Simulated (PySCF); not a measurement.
# SiHBr (SMILES [SiH]Br) at PBE/STO-3G

What is the vertical ionisation energy of SiHBr at PBE/STO-3G? The job is set up through a Python script.

The results are computed with PySCF 2.14.0.

6 further runs of the same task are left out: 6 set aside as unsound or not needed.

### 1 The molecule

The species is SiHBr (3 atoms), meant as a singlet with charge 0. As SMILES, `[SiH]Br`. Geometry: relaxed at PBE0-D4/def2-TZVP.

Bond lengths: Si1–Br2 2.245 Å, Si1–H3 1.527 Å. Angles: Br2–Si1–H3 94.0°.

### 2 The energy at PBE/STO-3G

The input, input.py:

```python
from pyscf import gto, dft

molecule = gto.Mole()
molecule.atom = '''
Si    -1.180512     0.986248    -0.559548
Br     2.533934     0.758725     1.476632
H     -1.374020    -1.867616    -0.942217
'''
molecule.basis = 'sto-3g'
molecule.charge = 0
molecule.verbose = 4
molecule.max_memory = 1860
molecule.unit = 'bohr'
molecule.build()

calc0 = dft.RKS(molecule)
calc0.xc = 'pbe'
calc0.grids.level = 5
calc0.conv_tol = 1e-10
calc0.kernel()
if not calc0.converged:
    calc0 = calc0.newton().run(calc0.mo_coeff, calc0.mo_occ)

etot = calc0.e_tot
print('Final energy', etot)
```

On the command line:

```
$ OMP_NUM_THREADS=1 python input.py
```

Log:

```text
PySCF version 2.14.0

[INPUT] num. atoms = 3
[INPUT] num. electrons = 50
[INPUT] charge = 0
[INPUT] spin (= nelec alpha-beta = 2S) = 0
[INPUT] symmetry False subgroup None
[INPUT] Mole.unit = bohr
[INPUT] Symbol           X                Y                Z      unit          X                Y                Z       unit  Magmom
[INPUT]  1 Si    -0.624700047618   0.521899965915  -0.296100050016 AA   -1.180512000000   0.986248000000  -0.559548000000 Bohr   0.0
[INPUT]  2 Br     1.340900126775   0.401499979355   0.781400003315 AA    2.533934000000   0.758725000000   1.476632000000 Bohr   0.0
[INPUT]  3 H     -0.727100071348  -0.988299825950  -0.498599764141 AA   -1.374020000000  -1.867616000000  -0.942217000000 Bohr   0.0

nuclear repulsion = 126.973575996061
number of shells = 14
number of NR pGTOs = 84
number of NR cGTOs = 28
basis = sto-3g
ecp = {}

******** <class 'pyscf.dft.rks.RKS'> ********
method = RKS
initial guess = minao
damping factor = 0
level_shift factor = 0
DIIS = <class 'pyscf.scf.diis.CDIIS'>
diis_start_cycle = 1
diis_space = 8
diis_damp = 0
SCF conv_tol = 1e-10
SCF conv_tol_grad = None
SCF max_cycles = 50
direct_scf = True
direct_scf_tol = 1e-13
XC library pyscf.dft.libxc version 7.0.0
    S. Lehtola, C. Steigemann, M. J.T. Oliveira, and M. A.L. Marques.,  SoftwareX 7, 1–5 (2018)
XC functionals = pbe
    J. P. Perdew, K. Burke, and M. Ernzerhof.,  Phys. Rev. Lett. 77, 3865 (1996)
    J. P. Perdew, K. Burke, and M. Ernzerhof.,  Phys. Rev. Lett. 78, 1396 (1997)
    J. P. Perdew, K. Burke, and M. Ernzerhof.,  Phys. Rev. Lett. 77, 3865 (1996)
    J. P. Perdew, K. Burke, and M. Ernzerhof.,  Phys. Rev. Lett. 78, 1396 (1997)
radial grids:
    Treutler-Ahlrichs [JCP 102, 346 (1995); DOI:10.1063/1.469408] (M4) radial grids

becke partition: Becke, JCP 88, 2547 (1988); DOI:10.1063/1.454033
pruning grids: <function nwchem_prune>
grids dens level: 5
symmetrized grids: False
atomic radii adjust function: <function treutler_atomic_radii_adjust>
small_rho_cutoff = 0
Set gradient conv threshold to 1e-05
Initial guess from minao.
tot grids = 111832
init E= -2828.52840416916
  HOMO = -0.300774571502982  LUMO = -0.156634652956477  gap/eV = 3.92225
cycle= 1 E= -2831.99753716791  delta_E= -3.47  |g|= 0.354  |ddm|= 2.08
  HOMO = -0.0191005665154202  LUMO = -0.00438155336507381  gap/eV = 0.40052
cycle= 2 E= -2830.91706705905  delta_E= 1.08  |g|= 1.37  |ddm|=  3.6
  HOMO = -0.0913714381314433  LUMO = 0.000115711731007384  gap/eV = 2.48949
cycle= 3 E= -2832.10306593343  delta_E= -1.19  |g|= 0.0211  |ddm|=  2.8
  HOMO = -0.0941392407608035  LUMO = -0.00568640396927417  gap/eV = 2.40692
cycle= 4 E= -2832.10337252582  delta_E= -0.000307  |g|= 0.00847  |ddm|= 0.11
  HOMO = -0.0940431244112104  LUMO = -0.00519553002946721  gap/eV = 2.41767
cycle= 5 E= -2832.10341689684  delta_E= -4.44e-05  |g|= 0.00325  |ddm|= 0.0252
  HOMO = -0.0940805310579619  LUMO = -0.00511087341887118  gap/eV = 2.42099
cycle= 6 E= -2832.10342340672  delta_E= -6.51e-06  |g|= 0.00127  |ddm|= 0.00659
  HOMO = -0.0940592954657964  LUMO = -0.00496667462297101  gap/eV = 2.42433
cycle= 7 E= -2832.10342437067  delta_E= -9.64e-07  |g|= 0.000262  |ddm|= 0.00263
  HOMO = -0.0940517770275719  LUMO = -0.00492548336020815  gap/eV = 2.42525
cycle= 8 E= -2832.10342441826  delta_E= -4.76e-08  |g|= 8.61e-06  |ddm|= 0.000768
  HOMO = -0.0940516749416155  LUMO = -0.00492632597663156  gap/eV = 2.42522
cycle= 9 E= -2832.10342441831  delta_E= -5.14e-11  |g|= 8.53e-07  |ddm|= 2.38e-05
  HOMO = -0.0940517364873983  LUMO = -0.00492658023861409  gap/eV = 2.42522
Extra cycle  E= -2832.10342441831  delta_E= 3.18e-12  |g|= 1.72e-06  |ddm|= 6.7e-06
converged SCF energy = -2832.10342441831
Final energy -2832.1034244183115
```

Run time: 2.7 s. Hardware: 1 thread of Arm Neoverse V1, shared host; peak memory 0.22 GiB.

### 3 The doublet cation, same level

The input, calc.py:

```python
from pyscf import gto, dft

mol = gto.M(
    atom='''
Si      -0.624700       0.521900      -0.296100
Br       1.340900       0.401500       0.781400
H       -0.727100      -0.988300      -0.498600
''',
    max_memory=1860,
    verbose=3,
    basis='sto-3g',
    charge=1,
    spin=1,
)

myscf = dft.UKS(mol, xc='pbe')
myscf.grids.level = 5
myscf.conv_tol = 1e-10
myscf.kernel()
if not myscf.converged:
    myscf = myscf.newton().run(myscf.mo_coeff, myscf.mo_occ)

energy = myscf.e_tot
print(f'total energy: {energy:.8f} hartree')
```

On the command line:

```
$ OMP_NUM_THREADS=1 python calc.py
```

Log:

```text
WARN: HOMO -0.30077456448008 >= LUMO -0.300774564480081

converged SCF energy = -2831.86103708157  <S^2> = 0.75213469  2S+1 = 2.0021336
total energy: -2831.86103708 hartree
```

Wall time 4.8 s (1 thread of Arm Neoverse V1, shared host); peak memory 0.23 GiB.

### 4 Summary of results

At PBE/STO-3G:

```
                                          quantity           value
                       singlet SiHBr: total energy  -2832.10342 Eh
                      singlet SiHBr: dipole moment          1.37 D
                        singlet SiHBr: HOMO energy        -2.56 eV
                        singlet SiHBr: LUMO energy        -0.13 eV
                      singlet SiHBr: HOMO–LUMO gap         2.43 eV
                      doublet cation: total energy  -2831.86104 Eh
doublet cation: HOMO energy (highest over α and β)       -11.59 eV
 doublet cation: LUMO energy (lowest over α and β)       -10.57 eV
                              doublet cation: ⟨S²⟩           0.752
vertical ionisation energy (to the doublet cation)        6.596 eV
```

In words: The vertical ionisation energy comes to 6.60 eV (152 kcal/mol). The negative HOMO energy of the first species, 2.56 eV, lies 4.04 eV below that difference. In a minimal basis such a difference can be off by several eV, whatever the method.
